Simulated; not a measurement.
# BrH2InOS: a short trajectory

What does BrH2InOS do in its first 25 fs at constant energy, with the temperature set to 500 K?

The runs use an electronic-structure code, Gaussian basis; PBE/def2-SVP with D3(BJ) dispersion.

### 1 The geometry

An earlier PBE0-D4 in a triple-zeta def2 set relaxation fixed the geometry. In takes the def2 core potential; no spin-orbit term is included.

SMILES `[OH][In]([SH])[Br]`, 6 atoms, charge 0, spin multiplicity 1.

Atoms are counted from 1 here; the program's logs count them from 0.

Bond lengths: O1–In2 1.971 Å, O1–H5 0.961 Å, In2–S3 2.368 Å, In2–Br4 2.442 Å, S3–H6 1.345 Å. Angles: In2–O1–H5 113.1°, O1–In2–S3 124.3°, O1–In2–Br4 115.1°, S3–In2–Br4 120.6°, In2–S3–H6 93.1°.

### 2 Dynamics

File in.yaml:

```yaml
crystal:
  periodic: [false, false, false]
  atoms:
    - {symbol: O, position_ang: [-0.689490, 1.567730, -0.460272]}
    - {symbol: In, position_ang: [-0.424574, -0.377834, -0.288065]}
    - {symbol: S, position_ang: [1.375163, -1.382291, 0.877534]}
    - {symbol: Br, position_ang: [-2.116286, -1.755345, -1.384718]}
    - {symbol: H, position_ang: [-0.010064, 2.081232, -0.015770]}
    - {symbol: H, position_ang: [1.907352, -0.197492, 1.225091]}
basis:
  gaussian: {orbitals: def2-SVP}
hamiltonian: {xc: {name: PBE}, dispersion: d3bj}
md: {timestep: 0.5 fs, n_steps: 50, ensemble: nve, temperature: 500, initial_velocities: maxwell_boltzmann, seed: 890}
```

Command:

```sh
dft run in.yaml --threads 4 --pin off --events-out ev --progress --plain --max-ram 10444MiB
```

Log (excerpt; [...] marks lines left out):

```text
Functional definition: PBE
  name "PBE"
  cite "Perdew, Burke & Ernzerhof, Phys. Rev. Lett. 77, 3865 (1996) doi:10.1103/PhysRevLett.77.3865"
  parent pbe
[...]
1125 factors; their error is unknown
[...]
mean field -88106.86778990 eV, -3237.8676702989 hartree, gradient 2.9e-5 eV, S^2 0.000000; 0 other end points of the search recorded, 0 dependent functions left out
[...]
reference -88106.86783307 eV, -3237.8676718852 hartree; 41, 41 occupied and 59, 59 virtual orbitals, 1125 factors
md step     0: t =     0.00 fs  T =   500.0 K  F+E_penalty+E_count = -88107.00650120 eV  E_kin = 0.258520 eV  conserved = -88106.74798120 eV  (28 SCF iters)
[...]
md step    12: t =     6.00 fs  T =   308.4 K  F+E_penalty+E_count = -88106.90756644 eV  E_kin = 0.159437 eV  conserved = -88106.74812901 eV  (29 SCF iters)
[...]
md step    24: t =    12.00 fs  T =   194.4 K  F+E_penalty+E_count = -88106.84793428 eV  E_kin = 0.100497 eV  conserved = -88106.74743708 eV  (29 SCF iters)
[...]
md step    36: t =    18.00 fs  T =   351.1 K  F+E_penalty+E_count = -88106.92965968 eV  E_kin = 0.181521 eV  conserved = -88106.74813848 eV  (29 SCF iters)
[...]
md step    48: t =    24.00 fs  T =   398.1 K  F+E_penalty+E_count = -88106.95397143 eV  E_kin = 0.205818 eV  conserved = -88106.74815372 eV  (29 SCF iters)
[...]
md step    49: t =    24.50 fs  T =   378.4 K  F+E_penalty+E_count = -88106.94353407 eV  E_kin = 0.195652 eV  conserved = -88106.74788226 eV  (29 SCF iters)
[...]
md step    50: t =    25.00 fs  T =   357.4 K  F+E_penalty+E_count = -88106.93239434 eV  E_kin = 0.184807 eV  conserved = -88106.74758742 eV  (29 SCF iters)
Total energy: -88106.93243782 eV, -3237.8700460661 hartree
Atom 0 at    -0.585163     1.620238    -0.493361 Å, force    -0.484559    -0.948503    -0.881893 eV/Å
Atom 1 at    -0.421084    -0.407274    -0.262340 Å, force    -0.973131     0.786046    -0.798992 eV/Å
Atom 2 at     1.398357    -1.296619     0.867094 Å, force     0.763747    -0.875593     0.561034 eV/Å
Atom 3 at    -2.148122    -1.758001    -1.413495 Å, force    -0.076109    -0.093070    -0.048007 eV/Å
Atom 4 at    -0.220727     1.936719     0.329267 Å, force     0.514300     0.750291     1.057084 eV/Å
Atom 5 at     1.850574    -0.047240     1.088152 Å, force     0.255752     0.380828     0.110773 eV/Å
Dipole moment:     0.362303     0.163941     0.425519 e Å
```

It took 25 s on 4 threads of Intel Xeon 6975P-C, shared host.

### 3 The trajectory

One row in 4; energies are counted from the first frame:

| time (fs) | T (K) | potential (meV) | conserved (meV) | O1–In2 (Å) |
| --- | --- | --- | --- | --- |
| 0.0 | 500 | 0.0 | 0.00 | 1.971 |
| 2.0 | 427 | 38.1 | 0.14 | 1.954 |
| 4.0 | 347 | 79.5 | 0.31 | 1.940 |
| 6.0 | 308 | 98.9 | -0.15 | 1.933 |
| 8.0 | 223 | 143.6 | 0.57 | 1.930 |
| 10.0 | 244 | 132.1 | -0.19 | 1.929 |
| 12.0 | 194 | 158.6 | 0.54 | 1.934 |
| 14.0 | 263 | 122.2 | -0.09 | 1.945 |
| 16.0 | 284 | 112.2 | 0.41 | 1.960 |
| 18.0 | 351 | 76.8 | -0.16 | 1.977 |
| 20.0 | 349 | 78.3 | 0.26 | 1.995 |
| 22.0 | 375 | 65.0 | 0.18 | 2.016 |
| 24.0 | 398 | 52.5 | -0.17 | 2.037 |

Positions (Å) and forces (eV/Å) at 25.0 fs:

```xyz
6

O    -0.585    1.620   -0.493   -0.485   -0.949   -0.882
In   -0.421   -0.407   -0.262   -0.973    0.786   -0.799
S     1.398   -1.297    0.867    0.764   -0.876    0.561
Br   -2.148   -1.758   -1.413   -0.076   -0.093   -0.048
H    -0.221    1.937    0.329    0.514    0.750    1.057
H     1.851   -0.047    1.088    0.256    0.381    0.111
```

### 4 Summary of results

```
                              quantity                          value
                                length             50 steps of 0.5 fs
     temperature, first and last frame                     500, 357 K
              temperature, second half  mean 328 K, from 201 to 409 K
                swing of the potential                        159 meV
largest change of the conserved energy                       0.63 meV
                       range of O1–In2               1.929 to 2.047 Å
```

In words: The temperature starts at 500 K and ranges from 194 to 500 K; in so small a system it swings widely. The conserved energy moves by 0.63 meV, 0.4 % of the potential's swing, so the step is short enough for this stretch. O1–In2 swings most, by 0.12 Å; no bond breaks. A run of 25 fs gives no averages.
